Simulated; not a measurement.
# W: biaxial against axial strain, part 2 of 2

The task, for W: strain the cell in the xy plane and along z independently.

DFT PBEsol, scalar-relativistic, plane waves, PAW. Earlier steps stand in the parts before.

### Step 17. At p = 0.000, q = -0.015

The COD cell was measured well above room temperature, so it is larger than a cold one.

Input file input.yaml:

```yaml
crystal:
  lattice:
    - [-1.5973, 1.5973, 1.5733405]
    - [1.5973, -1.5973, 1.5733405]
    - [1.5973, 1.5973, -1.5733405]
  atoms:
    - { symbol: W, position: [0.0, 0.0, 0.0] }
basis:
  ecutwfc: 420
kpoints:
  mp_grid: { grid: [20, 20, 20] }
hamiltonian:
  xc: pbesol
scf:
  occupations: { method: gaussian, width: 0.15 }
output:
  forces: true
  stress: true
  eigenvalues: true
```

Started as:

```console
$ dft run input.yaml --threads 1 --pin off --max-ram 2560MiB --backend cpu --events-out ev --progress --plain --runs-dir out
```

The log of the run, cut to the lines that bear on the results:

```text
Warning: RAYON_NUM_THREADS=1 ignored (pool sized by the plan → 1); use --threads N
[...]
Pseudopotentials: kind: paw
Pseudopotential: W, paw, valence charge 14, recommended cutoff 420 eV (normal), W.paw
Functional definition: PBEsol
[...]
Crystal: 1 atoms, lattice volume = 16.057 Å³
Basis set: ecut = 420 eV, 321 PW (Γ), exchange–correlation on 40×40×40 points (8 copies of the dense FFT grid, shifted against one another)
[...]
Fermi energy:    22.157567 eV
[...]
--- Forces (eV/Å), atoms counted from 1 ---
  atom   1  W      0.00000000     0.00000000     0.00000000
[...]
--- Stress (GPa, compression-positive) ---
       -8.858693       0.000000       0.000000
        0.000000      -8.858693      -0.000000
        0.000000      -0.000000      -3.596755
  P = ⅓ Tr σ = -7.1047 GPa (-71.047 kbar)
--- Band table (eV; the first three rows and the last of 641) ---
  k-point 0: bands = ["-51.9795", "-15.5909", "-15.5909", "-15.5829", "12.5525", "20.7688", "20.9679", "20.9679", "24.1791", "24.4468", "36.5223"]
[...]
```

Run time: 12 s. Hardware: 1 thread of Intel Xeon at 2.50GHz (Skylake/Cascade Lake), shared host; peak memory 0.41 GiB.

### Step 18. At p = 0.000, q = 0.015

input.yaml, as its differences from that of step 17:

```diff
@@ -2,5 +2,5 @@
   lattice:
-    - [-1.5973, 1.5973, 1.5733405]
-    - [1.5973, -1.5973, 1.5733405]
-    - [1.5973, 1.5973, -1.5733405]
+    - [-1.5973, 1.5973, 1.6212595]
+    - [1.5973, -1.5973, 1.6212595]
+    - [1.5973, 1.5973, -1.6212595]
   atoms:
```

Started as:

```console
$ dft run input.yaml --threads 1 --pin off --max-ram 2560MiB --backend cpu --events-out ev --progress --plain --runs-dir out
```

The log of the run, cut to the lines that bear on the results:

```text
[...]
SCF converged after 6 iterations
Free energy (F): -10256.526264 eV
[...]
E sigma→0 (E₀):  -10256.524294 eV
Entropy (-TS):   -0.003940 eV (-3.940 meV/atom)
Fermi energy:    21.408578 eV
[...]
--- Forces (eV/Å), atoms counted from 1 ---
  atom   1  W     -0.00000000     0.00000000     0.00000000
[...]
--- Stress (GPa, compression-positive) ---
      -13.832851      -0.000000       0.000000
       -0.000000     -13.832851       0.000000
       -0.000000      -0.000000     -18.511124
  P = ⅓ Tr σ = -15.3923 GPa (-153.923 kbar)
--- Band table (eV; the first three rows and the last of 641) ---
  k-point 0: bands = ["-52.7663", "-16.4204", "-16.4137", "-16.4137", "11.9727", "20.1423", "20.1423", "20.3271", "23.3725", "23.6187", "35.6169"]
[...]
```

It took 12 s on 1 thread of Intel Xeon at 2.50GHz (Skylake/Cascade Lake), shared host; peak memory 0.42 GiB.

### Step 19. At p = 0.015, q = -0.030

input.yaml, as its differences from that of step 18:

```diff
@@ -2,5 +2,5 @@
   lattice:
-    - [-1.5973, 1.5973, 1.6212595]
-    - [1.5973, -1.5973, 1.6212595]
-    - [1.5973, 1.5973, -1.6212595]
+    - [-1.6212595, 1.6212595, 1.549381]
+    - [1.6212595, -1.6212595, 1.549381]
+    - [1.6212595, 1.6212595, -1.549381]
   atoms:
```

Started as:

```console
$ dft run input.yaml --threads 1 --pin off --max-ram 2560MiB --backend cpu --events-out ev --progress --plain --runs-dir out
```

The log of the run, cut to the lines that bear on the results:

```text
[...]
SCF converged after 6 iterations
Free energy (F): -10256.526821 eV
[...]
E sigma→0 (E₀):  -10256.524453 eV
Entropy (-TS):   -0.004737 eV (-4.737 meV/atom)
Fermi energy:    21.779389 eV
[...]
--- Forces (eV/Å), atoms counted from 1 ---
  atom   1  W     -0.00000000     0.00000000    -0.00000000
[...]
--- Stress (GPa, compression-positive) ---
      -15.866161       0.000000      -0.000000
        0.000000     -15.866161       0.000000
        0.000000      -0.000000      -0.914236
  P = ⅓ Tr σ = -10.8822 GPa (-108.822 kbar)
--- Band table (eV; the first three rows and the last of 641) ---
  k-point 0: bands = ["-52.3574", "-15.9954", "-15.9954", "-15.9692", "12.2711", "20.1854", "20.7832", "20.7832", "23.4972", "24.2969", "35.9533"]
[...]
```

Run time: 13 s. Hardware: 1 thread of Intel Xeon at 2.50GHz (Skylake/Cascade Lake), shared host; peak memory 0.41 GiB.

### Step 20. p = 0.015, q = 0.000

input.yaml, as its differences from that of step 19:

```diff
@@ -2,5 +2,5 @@
   lattice:
-    - [-1.6212595, 1.6212595, 1.549381]
-    - [1.6212595, -1.6212595, 1.549381]
-    - [1.6212595, 1.6212595, -1.549381]
+    - [-1.6212595, 1.6212595, 1.5973]
+    - [1.6212595, -1.6212595, 1.5973]
+    - [1.6212595, 1.6212595, -1.5973]
   atoms:
```

Started as:

```console
$ dft run input.yaml --threads 1 --pin off --max-ram 2560MiB --backend cpu --events-out ev --progress --plain --runs-dir out
```

The log of the run, cut to the lines that bear on the results:

```text
[...]
SCF converged after 6 iterations
Free energy (F): -10256.499481 eV
[...]
E sigma→0 (E₀):  -10256.497466 eV
Entropy (-TS):   -0.004029 eV (-4.029 meV/atom)
Fermi energy:    21.044019 eV
[...]
--- Forces (eV/Å), atoms counted from 1 ---
  atom   1  W     -0.00000000    -0.00000000     0.00000000
[...]
--- Stress (GPa, compression-positive) ---
      -20.623251       0.000000      -0.000000
        0.000000     -20.623251      -0.000000
        0.000000       0.000000     -16.050120
  P = ⅓ Tr σ = -19.0989 GPa (-190.989 kbar)
--- Band table (eV; the first three rows and the last of 641) ---
  k-point 0: bands = ["-53.1507", "-16.8215", "-16.8215", "-16.8139", "11.6928", "19.7403", "19.9254", "19.9254", "22.9741", "23.2199", "35.3082"]
[...]
```

It took 13 s on 1 thread of Intel Xeon at 2.50GHz (Skylake/Cascade Lake), shared host; peak memory 0.41 GiB.

### Step 21. At p = 0.015, q = 0.030

input.yaml, as its differences from that of step 20:

```diff
@@ -2,5 +2,5 @@
   lattice:
-    - [-1.6212595, 1.6212595, 1.5973]
-    - [1.6212595, -1.6212595, 1.5973]
-    - [1.6212595, 1.6212595, -1.5973]
+    - [-1.6212595, 1.6212595, 1.645219]
+    - [1.6212595, -1.6212595, 1.645219]
+    - [1.6212595, 1.6212595, -1.645219]
   atoms:
```

Started as:

```console
$ dft run input.yaml --threads 1 --pin off --max-ram 2560MiB --backend cpu --events-out ev --progress --plain --runs-dir out
```

The log of the run, cut to the lines that bear on the results:

```text
[...]
SCF converged after 6 iterations
Free energy (F): -10256.428784 eV
[...]
E sigma→0 (E₀):  -10256.426650 eV
Entropy (-TS):   -0.004267 eV (-4.267 meV/atom)
Fermi energy:    20.331760 eV
[...]
--- Forces (eV/Å), atoms counted from 1 ---
  atom   1  W     -0.00000000     0.00000000    -0.00000000
[...]
--- Stress (GPa, compression-positive) ---
      -24.376765       0.000000       0.000000
        0.000000     -24.376765      -0.000000
        0.000000       0.000000     -28.444527
  P = ⅓ Tr σ = -25.7327 GPa (-257.327 kbar)
--- Band table (eV; the first three rows and the last of 641) ---
  k-point 0: bands = ["-53.9018", "-17.6083", "-17.6018", "-17.6018", "11.1517", "19.1427", "19.1427", "19.3146", "22.2063", "22.4325", "34.4442"]
[...]
```

Run time: 12 s. Hardware: 1 thread of Intel Xeon at 2.50GHz (Skylake/Cascade Lake), shared host; peak memory 0.42 GiB.

### Step 22. Point p = 0.030, q = -0.015

input.yaml, as its differences from that of step 21:

```diff
@@ -2,5 +2,5 @@
   lattice:
-    - [-1.6212595, 1.6212595, 1.645219]
-    - [1.6212595, -1.6212595, 1.645219]
-    - [1.6212595, 1.6212595, -1.645219]
+    - [-1.645219, 1.645219, 1.5733405]
+    - [1.645219, -1.645219, 1.5733405]
+    - [1.645219, 1.645219, -1.5733405]
   atoms:
```

Started as:

```console
$ dft run input.yaml --threads 1 --pin off --max-ram 2560MiB --backend cpu --events-out ev --progress --plain --runs-dir out
```

The log of the run, cut to the lines that bear on the results:

```text
[...]
SCF converged after 6 iterations
Free energy (F): -10256.449823 eV
[...]
E sigma→0 (E₀):  -10256.447535 eV
Entropy (-TS):   -0.004576 eV (-4.576 meV/atom)
Fermi energy:    20.680271 eV
[...]
--- Forces (eV/Å), atoms counted from 1 ---
  atom   1  W     -0.00000000     0.00000000    -0.00000000
[...]
--- Stress (GPa, compression-positive) ---
      -26.430838       0.000000       0.000000
        0.000000     -26.430838       0.000000
        0.000000       0.000000     -13.392834
  P = ⅓ Tr σ = -22.0848 GPa (-220.848 kbar)
--- Band table (eV; the first three rows and the last of 641) ---
  k-point 0: bands = ["-53.5132", "-17.2067", "-17.2067", "-17.1817", "11.4300", "19.1895", "19.7453", "19.7453", "22.3335", "23.0679", "34.7633"]
[...]
```

Wall time 12 s (1 thread of Intel Xeon at 2.50GHz (Skylake/Cascade Lake), shared host); peak memory 0.42 GiB.

### Step 23. At p = 0.030, q = 0.015

input.yaml, as its differences from that of step 22:

```diff
@@ -2,5 +2,5 @@
   lattice:
-    - [-1.645219, 1.645219, 1.5733405]
-    - [1.645219, -1.645219, 1.5733405]
-    - [1.645219, 1.645219, -1.5733405]
+    - [-1.645219, 1.645219, 1.6212595]
+    - [1.645219, -1.645219, 1.6212595]
+    - [1.645219, 1.645219, -1.6212595]
   atoms:
```

Started as:

```console
$ dft run input.yaml --threads 1 --pin off --max-ram 2560MiB --backend cpu --events-out ev --progress --plain --runs-dir out
```

The log of the run, cut to the lines that bear on the results:

```text
Warning: RAYON_NUM_THREADS=1 ignored (pool sized by the plan → 1); use --threads N
[...]
[... 3 set-up lines as earlier in the session ...]
[...]
Crystal: 1 atoms, lattice volume = 17.553 Å³
Basis set: ecut = 420 eV, 353 PW (Γ), exchange–correlation on 40×40×40 points (8 copies of the dense FFT grid, shifted against one another)
[...]
Fermi energy:    19.984763 eV
[...]
--- Forces (eV/Å), atoms counted from 1 ---
  atom   1  W      0.00000000     0.00000000     0.00000000
[...]
--- Stress (GPa, compression-positive) ---
      -30.002858       0.000000       0.000000
        0.000000     -30.002858       0.000000
        0.000000      -0.000000     -26.043381
  P = ⅓ Tr σ = -28.6830 GPa (-286.830 kbar)
--- Band table (eV; the first three rows and the last of 641) ---
  k-point 0: bands = ["-54.2687", "-17.9888", "-17.9888", "-17.9815", "10.8902", "18.7615", "18.9336", "18.9336", "21.8272", "22.0531", "34.1491"]
[...]
```

It took 11 s on 1 thread of Intel Xeon at 2.50GHz (Skylake/Cascade Lake), shared host; peak memory 0.42 GiB.

### Step 24. p = -0.015, q = -0.015

input.yaml, as its differences from that of step 23:

```diff
@@ -2,5 +2,5 @@
   lattice:
-    - [-1.645219, 1.645219, 1.6212595]
-    - [1.645219, -1.645219, 1.6212595]
-    - [1.645219, 1.645219, -1.6212595]
+    - [-1.5733405, 1.5733405, 1.5733405]
+    - [1.5733405, -1.5733405, 1.5733405]
+    - [1.5733405, 1.5733405, -1.5733405]
   atoms:
```

Started as:

```console
$ dft run input.yaml --threads 1 --pin off --max-ram 2560MiB --backend cpu --events-out ev --progress --plain --runs-dir out
```

The log of the run, cut to the lines that bear on the results:

```text
[...]
SCF converged after 6 iterations
Free energy (F): -10256.570989 eV
[...]
E sigma→0 (E₀):  -10256.569143 eV
Entropy (-TS):   -0.003693 eV (-3.693 meV/atom)
Fermi energy:    22.935485 eV
[...]
--- Forces (eV/Å), atoms counted from 1 ---
  atom   1  W      0.00000000    -0.00000000    -0.00000000
[...]
--- Stress (GPa, compression-positive) ---
        2.357952      -0.000000       0.000000
       -0.000000       2.357952       0.000000
        0.000000      -0.000000       2.357952
  P = ⅓ Tr σ = 2.3580 GPa (23.580 kbar)
--- Band table (eV; the first three rows and the last of 256) ---
  k-point 0: bands = ["-51.1703", "-14.7328", "-14.7328", "-14.7328", "13.1585", "21.6185", "21.6185", "21.6185", "25.1587", "25.1587", "37.4587"]
[...]
```

Run time: 5.6 s. Hardware: 1 thread of Intel Xeon at 2.50GHz (Skylake/Cascade Lake), shared host; peak memory 0.34 GiB.

### Step 25. Point p = -0.015, q = 0.015

input.yaml, as its differences from that of step 24:

```diff
@@ -2,5 +2,5 @@
   lattice:
-    - [-1.5733405, 1.5733405, 1.5733405]
-    - [1.5733405, -1.5733405, 1.5733405]
-    - [1.5733405, 1.5733405, -1.5733405]
+    - [-1.5733405, 1.5733405, 1.6212595]
+    - [1.5733405, -1.5733405, 1.6212595]
+    - [1.5733405, 1.5733405, -1.6212595]
   atoms:
```

Started as:

```console
$ dft run input.yaml --threads 1 --pin off --max-ram 2560MiB --backend cpu --events-out ev --progress --plain --runs-dir out
```

The log of the run, cut to the lines that bear on the results:

```text
[...]
SCF converged after 6 iterations
Free energy (F): -10256.553553 eV
[...]
E sigma→0 (E₀):  -10256.551432 eV
Entropy (-TS):   -0.004242 eV (-4.242 meV/atom)
Fermi energy:    22.156871 eV
[...]
--- Forces (eV/Å), atoms counted from 1 ---
  atom   1  W     -0.00000000     0.00000000     0.00000000
[...]
--- Stress (GPa, compression-positive) ---
       -3.660736      -0.000000      -0.000000
       -0.000000      -3.660736      -0.000000
        0.000000      -0.000000     -13.510408
  P = ⅓ Tr σ = -6.9440 GPa (-69.440 kbar)
--- Band table (eV; the first three rows and the last of 641) ---
  k-point 0: bands = ["-51.9714", "-15.5880", "-15.5761", "-15.5761", "12.5569", "20.7873", "20.7873", "21.1701", "24.0545", "24.5687", "36.2590"]
[...]
```

Run time: 12 s. Hardware: 1 thread of Intel Xeon at 2.50GHz (Skylake/Cascade Lake), shared host; peak memory 0.41 GiB.

### Step 26. At p = 0.015, q = -0.015

Input file input.yaml:

```yaml
crystal:
  lattice:
    - [-1.6212595, 1.6212595, 1.5733405]
    - [1.6212595, -1.6212595, 1.5733405]
    - [1.6212595, 1.6212595, -1.5733405]
  atoms:
    - { symbol: W, position: [0.0, 0.0, 0.0] }
basis:
  ecutwfc: 420
kpoints:
  mp_grid: { grid: [20, 20, 20] }
hamiltonian:
  xc: pbesol
scf:
  occupations: { method: gaussian, width: 0.15 }
output:
  forces: true
  stress: true
  eigenvalues: true
  write_density: true
  write_potential: true
  elf: true
  volumetric_format: npy
```

Started as:

```console
$ dft run input.yaml --threads 1 --pin off --max-ram 2560MiB --backend cpu --events-out ev --progress --plain --runs-dir out
```

The log of the run, cut to the lines that bear on the results:

```text
[...]
SCF converged after 6 iterations
Free energy (F): -10256.519105 eV
[...]
E sigma→0 (E₀):  -10256.516975 eV
Entropy (-TS):   -0.004259 eV (-4.259 meV/atom)
Fermi energy:    21.406006 eV
[...]
--- Forces (eV/Å), atoms counted from 1 ---
  atom   1  W     -0.00000000     0.00000000    -0.00000000
[...]
--- Stress (GPa, compression-positive) ---
      -18.394432       0.000000       0.000000
        0.000000     -18.394432      -0.000000
        0.000000       0.000000      -8.802207
  P = ⅓ Tr σ = -15.1970 GPa (-151.970 kbar)
--- Band table (eV; the first three rows and the last of 641) ---
  k-point 0: bands = ["-52.7599", "-16.4147", "-16.4147", "-16.3984", "11.9770", "19.9601", "20.3442", "20.3442", "23.2379", "23.7500", "35.6249"]
[...]
```

Run time: 17 s. Hardware: 1 thread of Intel Xeon at 2.50GHz (Skylake/Cascade Lake), shared host; peak memory 0.42 GiB.

Axes a, b and c in the maps are those of this run's conventional cell (a, b, c = 3.243, 3.243, 3.147 Å).

Density in a lattice plane of the grid's cell (edges 3.24 and 3.15 Å, at 0.000 of the third edge), which holds W.

Ten even steps from '0' (0.24 e/Å³) to '9' (5.24 e/Å³):
```
899974210000000001247999
999863100000000000136899
887642100000000000124678
655321000000000000012355
222110000000000000001122
110000000000000000000001
000000000000000000000000
000000000000000000000000
000000000000000000000000
000000000000000000000000
000000000000000000000000
000000000000000000000000
000000000000000000000000
110000000000000000000001
222110000000000000001122
655321000000000000012355
887642100000000000124678
999863100000000000136899
899974210000000001247999
689975210000000001257998
```
Columns run along the first of these edges and rows up along the second, over one cell in 24 and 20 even steps from the bottom left corner. Atoms in the plane (fractional): W at (0.00, 0.00).

ELF in the same plane.

Ten even steps from '0' (0.00) to '9' (0.70):
```
135998532234543223589953
568997532345654323579986
899986433356665333468999
998865333456765433356889
665543344566766544334566
333333455666766655433333
222334556666666665543322
233445666666666666654433
444566776665556667766544
555667776665556667776655
444566776665556667766544
233445666666666666654433
222334556666666665543322
333333455666766655433333
666543344566766544334556
998865333456765433356889
899986433356665333468999
568997532345654323579986
135998532234543223589953
014898532234543223589841
```
Columns run along the first of these edges and rows up along the second, over one cell in 24 and 20 even steps from the bottom left corner. Atoms in the plane (fractional): W at (0.00, 0.00).

Both are smooth fields of the valence electrons: close to the nuclei they are not physical.

The highest ELF values outside the cores: 0.52 between the atoms, 1.8 Å from W.

### Step 27. At p = 0.015, q = 0.015

input.yaml, as its differences from that of step 26:

```diff
@@ -2,5 +2,5 @@
   lattice:
-    - [-1.6212595, 1.6212595, 1.5733405]
-    - [1.6212595, -1.6212595, 1.5733405]
-    - [1.6212595, 1.6212595, -1.5733405]
+    - [-1.6212595, 1.6212595, 1.6212595]
+    - [1.6212595, -1.6212595, 1.6212595]
+    - [1.6212595, 1.6212595, -1.6212595]
   atoms:
```

Started as:

```console
$ dft run input.yaml --threads 1 --pin off --max-ram 2560MiB --backend cpu --events-out ev --progress --plain --runs-dir out
```

The log of the run, cut to the lines that bear on the results:

```text
Warning: RAYON_NUM_THREADS=1 ignored (pool sized by the plan → 1); use --threads N
[...]
[... 3 set-up lines as earlier in the session ...]
[...]
Crystal: 1 atoms, lattice volume = 17.046 Å³
Basis set: ecut = 420 eV, 321 PW (Γ), exchange–correlation on 40×40×40 points (8 copies of the dense FFT grid, shifted against one another)
[...]
Fermi energy:    20.687067 eV
[...]
--- Forces (eV/Å), atoms counted from 1 ---
  atom   1  W     -0.00000000     0.00000000     0.00000000
[...]
--- Stress (GPa, compression-positive) ---
      -22.600153      -0.000000       0.000000
       -0.000000     -22.600153       0.000000
       -0.000000       0.000000     -22.600153
  P = ⅓ Tr σ = -22.6002 GPa (-226.002 kbar)
--- Band table (eV; the first three rows and the last of 256) ---
  k-point 0: bands = ["-53.5312", "-17.2169", "-17.2169", "-17.2169", "11.4178", "19.5253", "19.5253", "19.5253", "22.7056", "22.7056", "35.0025"]
[...]
```

Run time: 7.8 s. Hardware: 1 thread of Intel Xeon at 2.50GHz (Skylake/Cascade Lake), shared host; peak memory 0.35 GiB.

Axes a, b and c in the maps are those of this run's conventional cell (a, b, c = 3.243, 3.243, 3.243 Å).

Density in a lattice plane of the grid's cell (edges 3.24 and 3.24 Å, at 0.000 of the third edge), which holds W.

Values in e/Å³, 12 rows by 12 columns:
```
4.89 5.06 3.62 1.33 0.39 0.27 0.24 0.27 0.39 1.33 3.62 5.07
4.27 3.62 2.06 0.80 0.35 0.27 0.25 0.27 0.35 0.80 2.05 3.62
1.61 1.33 0.80 0.45 0.31 0.26 0.25 0.26 0.31 0.45 0.80 1.33
0.41 0.39 0.35 0.31 0.27 0.26 0.25 0.26 0.28 0.31 0.35 0.39
0.27 0.27 0.27 0.26 0.26 0.25 0.24 0.25 0.26 0.26 0.27 0.27
0.24 0.24 0.25 0.25 0.25 0.24 0.24 0.24 0.25 0.25 0.25 0.24
0.27 0.27 0.27 0.26 0.26 0.25 0.24 0.25 0.26 0.26 0.27 0.27
0.41 0.39 0.35 0.31 0.28 0.26 0.25 0.26 0.27 0.31 0.35 0.39
1.61 1.33 0.80 0.45 0.31 0.26 0.25 0.26 0.31 0.45 0.80 1.33
4.27 3.62 2.05 0.80 0.35 0.27 0.25 0.27 0.35 0.80 2.06 3.62
4.89 5.07 3.62 1.33 0.39 0.27 0.24 0.27 0.39 1.33 3.62 5.06
3.55 4.89 4.27 1.61 0.41 0.27 0.24 0.27 0.41 1.61 4.27 4.89
```
Columns run along the first of these edges and rows up along the second, over one cell in 12 and 12 even steps from the bottom left corner. Atoms in the plane (fractional): W at (0.00, 0.00).

ELF in the same plane.

Ten even steps from ' ' (0.00) to '@' (0.70):
```
..::++%%@@%%++--..::--==++==--::..--++%%@@%%++::
++**%%@@@@##++--::--==++**++==--::--++##@@@@%%**
%%@@@@@@%%**==--::--++******++--::--==**%%@@@@@@
%%%%%%##**==------==++**##**++==------==**##%%%%
++++++====----====++****##****++====----====++++
::::::------==++++******##******++++==----::::::
::::::::--==++**********************++==--::::::
::----====++**************************++====----
====++++**************++++++******##******++++==
++++++****######****++++++++++****######****++++
====++++******##******++++++**************++++==
::----====++**************************++====----
::::::::--==++**********************++==--::::::
::::::::----==++++******##******++++==------::::
++++++====----====++****##****++====----====++++
%%%%%%##**==------==++**##**++==------==**##%%%%
%%@@@@@@%%**==--::--++******++--::--==**%%@@@@@@
++**%%@@@@##++--::--==++**++==--::--++##@@@@%%**
..::++%%@@%%++--..::--==++==--::..--++%%@@%%++::
  ..==##@@%%++--..::--==++==--::..--++%%@@##==..
```
Columns run along the first of these edges and rows up along the second, over one cell in 24 and 20 even steps from the bottom left corner. Atoms in the plane (fractional): W at (0.00, 0.00).

Both are smooth fields of the valence electrons: close to the nuclei they are not physical.

The highest ELF values outside the cores: 0.50 between the atoms, 1.8 Å from W.

### Step 28. The scan collected

Energy above the undisturbed cell in meV/atom; points alike by symmetry are filled in, and a dash was not computed:

```csv
p \ q,-0.030,-0.015,0.000,0.015,0.030
-0.030,24.1,3.7,-3.3,1.7,17.3
-0.015,-11.5,-21.8,-18.9,-4.3,20.6
0.000,-10.6,-11.6,0.0,23.0,56.1
0.015,22.4,30.1,49.8,80.2,120.5
0.030,83.4,99.4,126.5,163.9,210.5
```

Pressure in GPa:

```
 p \ q  -0.030  -0.015  0.000  0.015  0.030
-0.030    19.2    13.3    7.8    2.9   -1.7
-0.015     7.7     2.4   -2.5   -6.9  -11.0
 0.000    -2.3    -7.1  -11.5  -15.4  -18.9
 0.015   -10.9   -15.2  -19.1  -22.6  -25.7
 0.030   -18.2   -22.1  -25.6  -28.7  -31.5
```

### Step 29. Summary of results

What follows sums up all 2 parts.

```
                         quantity                                      value
                    highest point  210.5 meV/atom at (p, q) = (0.030, 0.030)
lowest point away from the origin         -21.8 meV/atom at (-0.015, -0.015)
```

What this shows: Of the points run, the lowest is (-0.015, -0.015), 21.8 meV/atom below the undisturbed cell, which was taken as given and not relaxed at this level. At |p| = |q| = 0.030, points where p and q have the same sign cost 117.3 meV/atom on average, those of opposite sign 50.4: stretching in the plane is cheaper with a contraction along z. The runs treat W without spin-orbit coupling.
